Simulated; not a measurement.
# TiH2: what a guessed cell relaxes into, part 3 of 3

Where does this trial cell of TiH2 go when cell and atoms are let free?

DFT PBE, scalar-relativistic, plane waves, PAW.

## (5) Changed: structure, xc revpbe, occupations.method tetrahedron, spin_polarized true, ecutwfc left out, width left out

The input, input.yaml:

```yaml
crystal:
  lattice:
    - [2.9633329141, 0.0, 0.0]
    - [-1.4816664571, 2.5663215835, 0.0]
    - [0.0, 0.0, 5.5012347399]
  atoms:
    - { symbol: Ti, position: [0.0, 0.0, 0.25], spin: 2.0 }
    - { symbol: Ti, position: [0.0, 0.0, 0.75], spin: 3.0 }
    - { symbol: H, position: [0.3333333333, 0.6666666667, 0.4615315456], spin: 2.0 }
    - { symbol: H, position: [0.6666666667, 0.3333333333, 0.9615315456], spin: 3.0 }
    - { symbol: H, position: [0.6666666667, 0.3333333333, 0.5384684544], spin: 1.0 }
    - { symbol: H, position: [0.3333333333, 0.6666666667, 0.0384684544], spin: 2.0 }
kpoints:
  mp_grid: { grid: [15, 15, 8] }
hamiltonian:
  xc: revpbe
scf:
  occupations: { method: tetrahedron }
output:
  forces: true
  eigenvalues: true
  stress: true
magnetization:
  spin_polarized: true
```

Launch:

```sh
$ dft run input.yaml --threads 1 --pin off --max-ram 2048MiB --backend cpu --events-out ev --progress --plain --runs-dir out
```

Standard output, cut to the lines that bear on the results:

```text
Warning: output.forces, output.stress, relax.cell or npt_langevin: where a Kohn–Sham band that disperses or a degenerate level is filled in part under the method tetrahedron, the forces or the stress that this run publishes need not agree with its energy (scf.occupations.method in the [...]
Warning: RAYON_NUM_THREADS=1 ignored (pool sized by the plan → 1); use --threads N
[...]
Pseudopotentials: kind: paw
Pseudopotential: Ti, paw, valence charge 12, recommended cutoff 420 eV (normal), Ti.paw
Pseudopotential: H, paw, valence charge 1, recommended cutoff 420 eV (normal), H.paw
Functional definition: revPBE
[...]
Crystal: 6 atoms, lattice volume = 41.836 Å³
[...]
WARN: the starting moments were not kept: the SCF closed with an absolute magnetisation of 7.2e-6 μB, where they sum to 13 μB in size (6 sites). That is at most 0.1 of that sum. Measured as dr2_m measures the in/out step, that magnetisation stands 6.6e-12 eV from none, at or under the [...]
Free energy (F): -5068.663326 eV
[...]
E sigma→0 (E₀):  -5068.663326 eV
Entropy (-TS):   -0.000242 eV (-0.040 meV/atom)
Fermi energy:    13.045813 eV
[...]
--- Forces (eV/Å), atoms counted from 1 ---
  atom   1  Ti     0.00000000    -0.00000000    -0.00000001
  atom   2  Ti    -0.00000000     0.00000000     0.00000001
  atom   3  H      0.00000000     0.00000000     0.01557341
  atom   4  H     -0.00000000     0.00000000     0.01557572
  atom   5  H     -0.00000000    -0.00000000    -0.01557572
  atom   6  H      0.00000000     0.00000000    -0.01557341
[...]
--- Stress (GPa, compression-positive) ---
        2.161985       0.000000       0.000000
        0.000000       2.161985      -0.000000
        0.000000      -0.000000       2.267538
  P = ⅓ Tr σ = 2.1972 GPa (21.972 kbar)
--- Band table (eV; the first three rows and the last of 384) ---
[... band rows left out ...]
[...]
```

It took 42 s on 1 thread of Intel Xeon 6975P-C (Granite Rapids), shared host; peak memory 0.78 GiB.

```
    run     ending   energy change  pressure (GPa)  gap (eV)  force (eV/Å)  cycles  time
 step 4  converged               -             0.0      0.00          0.00       -  19 s
variant  converged  not comparable             2.2      0.00          0.02      20  42 s
```

Total energies don't compare across a change of functional; the pressure goes from 0.0 to 2.2 GPa. 

## (6) Results

The summary covers parts 1 to 3. Changes of volume or cell count from the first structure of part 1.

| quantity | value |
| --- | --- |
| symmetry at the end (tolerance 0.05 Å) | space group P6_3/mmc (No. 194) |
| conventional cell | a = 2.963 Å, b = 2.963 Å, c = 5.501 Å, α = 90.00°, β = 90.00°, γ = 120.00° |
| volume | 6.97 Å³/atom |
| energy over the elements (uncorrected; H, N, O, F and Cl as molecules) | +0.07 eV/atom |
| gap on the mesh | none (metal) |

What this shows: The space group P6_3/mmc (No. 194) is kept, and the volume per atom shrinks by 32.6 % from the first guess. With a positive formation energy it can't be a ground state. No finished test with a distortion of lower symmetry is shown, so the end may be a saddle point.
